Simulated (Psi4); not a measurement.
# HI (hydrogen iodide): TPSS/def2-TZVPPD (core potential)

What is the vertical singlet–triplet gap of HI (hydrogen iodide) at TPSS/def2-TZVPPD (core potential)? 

The calculation is run with Psi4 1.11.

1 further run of the same task is left out (it didn't finish).

**Experimental background.**

NIST CCCBDB quotes, for the gas: dipole moment 0.45 D.

How close the calculation comes is told below.

## (1) Starting point

The species is HI (2 atoms), meant as a singlet with charge 0. SMILES: `I`. The shape is that of a PBE0-D4/def2-TZVP optimisation.

Bond lengths: I1–H2 1.610 Å.

## (2) The energy at TPSS/def2-TZVPPD (core potential)

File hi.xyz:

```xyz
2
HI
I     -0.683900     0.245800    -0.346200
H      0.683900    -0.245800     0.346200
```

File run_ase.py:

```python
import numpy as np
from ase.calculators.psi4 import Psi4
from ase.io import read

a = read('hi.xyz')
calc = Psi4(atoms=a, method='tpss', basis='def2-TZVPPD', memory='1600MB', num_threads=1, charge=0, multiplicity=1, label='hi')
calc.psi4.set_options({'puream': True, 'e_convergence': 1e-09, 'd_convergence': 1e-08, 'scf_type': 'pk', 'dft_radial_points': 99, 'dft_spherical_points': 590})
a.calc = calc

print(f'energy: {a.get_potential_energy():.6f} eV')
```

The run is started by

```bash
$ python run_ase.py
```

hi.dat:

```text
[...]
    !!!  WARNING: ECP capability is in beta. Please check occupations closely.  !!!
[...]
  Running in c1 symmetry.
[...]
  Nuclear repulsion =    8.217251164594733
[...]
  Multiplicity = 1
[...]
  Nalpha       = 13
  Nbeta        = 13
[...]
    Number of basis functions: 76
[...]
   @RKS iter   1:  -297.73383492191437   -1.73743e+00   1.34435e-02 DIIS/ADIIS
[...]
   @RKS iter  11:  -298.19789673836038   -7.38964e-13   1.90163e-09 DIIS
[...]
    Orbital Energies [Eh]
    ---------------------
    Doubly Occupied:
       1A     -6.659569     2A     -4.717598     3A     -4.705285
       4A     -4.705285     5A     -1.832899     6A     -1.828691
       7A     -1.828691     8A     -1.818472     9A     -1.818472
      10A     -0.665052    11A     -0.382733    12A     -0.253430
      13A     -0.253430
[...]
  @RKS Final Energy:  -298.19789673836038
   => Energetics <=
    Nuclear Repulsion Energy =              8.2172511645947335
    One-Electron Energy =                -534.6436460433101274
    Two-Electron Energy =                 250.6725540735515096
    DFT Exchange-Correlation Energy =     -22.4440559331964700
    Empirical Dispersion Energy =           0.0000000000000000
    VV10 Nonlocal Energy =                  0.0000000000000000
    Total Energy =                       -298.1978967383603845
[...]
 Multipole Moments:
 ------------------------------------------------------------------------------------
     Multipole            Electronic (a.u.)      Nuclear  (a.u.)        Total (a.u.)
 ------------------------------------------------------------------------------------
 L = 1.  Multiply by 2.5417464519 to convert [e a0] to [Debye]
 Dipole X            :         -1.9207607            2.0552653            0.1345047
 Dipole Y            :          0.6903391           -0.7386814           -0.0483423
 Dipole Z            :         -0.9723166            1.0404048            0.0680882
 Magnitude           :                                                    0.1583177
[...]
```

Standard output:

```text
energy: -8114.378080 eV
```

It took 6.6 s on 1 thread of Intel Xeon 6975P-C (Granite Rapids), shared host; peak memory 0.85 GiB.

## (3) The triplet: energy and forces at UTPSS/def2-TZVPPD (core potential)

File run.py:

```python
import psi4

psi4.set_memory('1600 MB')
psi4.set_num_threads(1)
psi4.core.set_output_file('run.log', False)

mol = psi4.geometry("""
0 3
I     -0.683900     0.245800    -0.346200
H      0.683900    -0.245800     0.346200
symmetry c1
""")

psi4.set_options({
    'basis': 'def2-TZVPPD',
    'reference': 'uks',
    'puream': True,
    'e_convergence': 1e-09,
    'd_convergence': 1e-08,
    'scf_type': 'pk',
    'dft_radial_points': 99,
    'dft_spherical_points': 590,
    'maxiter': 100,
})

energy_value, wavefunction = psi4.gradient('TPSS', return_wfn=True)
print('gradient / Eh bohr^-1')
print(energy_value.np.round(6))
print(f'energy = {wavefunction.energy():.10f} Eh')
```

The run is started by

```bash
$ python run.py
```

run.log:

```text
[...]
    !!!  WARNING: ECP capability is in beta. Please check occupations closely.  !!!
[...]
  Running in c1 symmetry.
[...]
  Nuclear repulsion =    8.217251164594737
[...]
  Multiplicity = 3
[...]
  Nalpha       = 14
  Nbeta        = 12
[...]
    Number of basis functions: 76
[...]
   @UKS iter   1:  -297.65448440146997   -1.63264e+00   1.20376e-02 ADIIS/DIIS
[...]
   @UKS iter  12:  -298.01650861751625   -1.47793e-12   6.39878e-09 DIIS
[...]
   @S^2 Observed:                2.004494223E+00
[...]
    Orbital Energies [Eh]
    ---------------------
    Alpha Occupied:
       1A     -6.711714     2A     -4.772649     3A     -4.759378
       4A     -4.752863     5A     -1.888744     6A     -1.886038
       7A     -1.880630     8A     -1.869400     9A     -1.869378
      10A     -0.717213    11A     -0.401131    12A     -0.335566
      13A     -0.294697    14A     -0.092738
    Alpha Virtual:
      15A     -0.003972    16A      0.007093    17A      0.013154
      18A      0.018038    19A      0.044311    20A      0.054848
      21A      0.055634    22A      0.056185    23A      0.125677
      24A      0.154349    25A      0.198574    26A      0.208700
[...]
  @UKS Final Energy:  -298.01650861751625
   => Energetics <=
    Nuclear Repulsion Energy =              8.2172511645947370
    One-Electron Energy =                -533.3244283794240346
    Two-Electron Energy =                 249.5421826141407564
    DFT Exchange-Correlation Energy =     -22.4515140168276517
    Empirical Dispersion Energy =           0.0000000000000000
    VV10 Nonlocal Energy =                  0.0000000000000000
    Total Energy =                       -298.0165086175162514
[...]
 Multipole Moments:
 ------------------------------------------------------------------------------------
     Multipole            Electronic (a.u.)      Nuclear  (a.u.)        Total (a.u.)
 ------------------------------------------------------------------------------------
 L = 1.  Multiply by 2.5417464519 to convert [e a0] to [Debye]
 Dipole X            :          0.0000001           -0.0000000            0.0000001
 Dipole Y            :         -0.0000000           -0.0000000           -0.0000000
 Dipole Z            :         -2.6140393            2.4191337           -0.1949056
 Magnitude           :                                                    0.1949056
[...]
  -Total Gradient:
     Atom            X                  Y                   Z
    ------   -----------------  -----------------  -----------------
       1       -0.000000000739    -0.000000000654     0.109389805412
       2        0.000000000742     0.000000000655    -0.109394288265
[...]
```

On the terminal:

```text
gradient / Eh bohr^-1
[[-0.       -0.        0.10939 ]
 [ 0.        0.       -0.109394]]
energy = -298.0165086175 Eh
```

It took 13 s on 1 thread of Intel Xeon 6975P-C (Granite Rapids), shared host; peak memory 0.84 GiB.

## (4) Results

Level: TPSS/def2-TZVPPD (core potential).

```
                                        quantity          value
                           singlet: total energy  -298.19790 Eh
                          singlet: dipole moment         0.40 D
                            singlet: HOMO energy       -6.90 eV
                            singlet: LUMO energy       -1.65 eV
                          singlet: HOMO–LUMO gap        5.24 eV
                           triplet: total energy  -298.01651 Eh
                          triplet: dipole moment         0.50 D
     triplet: HOMO energy (highest over α and β)       -2.52 eV
                                   triplet: ⟨S²⟩          2.004
               triplet: largest force on an atom     5.625 eV/Å
vertical energy of the triplet above the singlet       4.936 eV
```

At this shape the triplet lies 4.94 eV (114 kcal/mol) above the singlet. At TPSS/def2-TZVPPD: Experiment gives 0.45 D for the dipole moment (NIST CCCBDB), so the computed value is 0.05 D (11 %) too low.
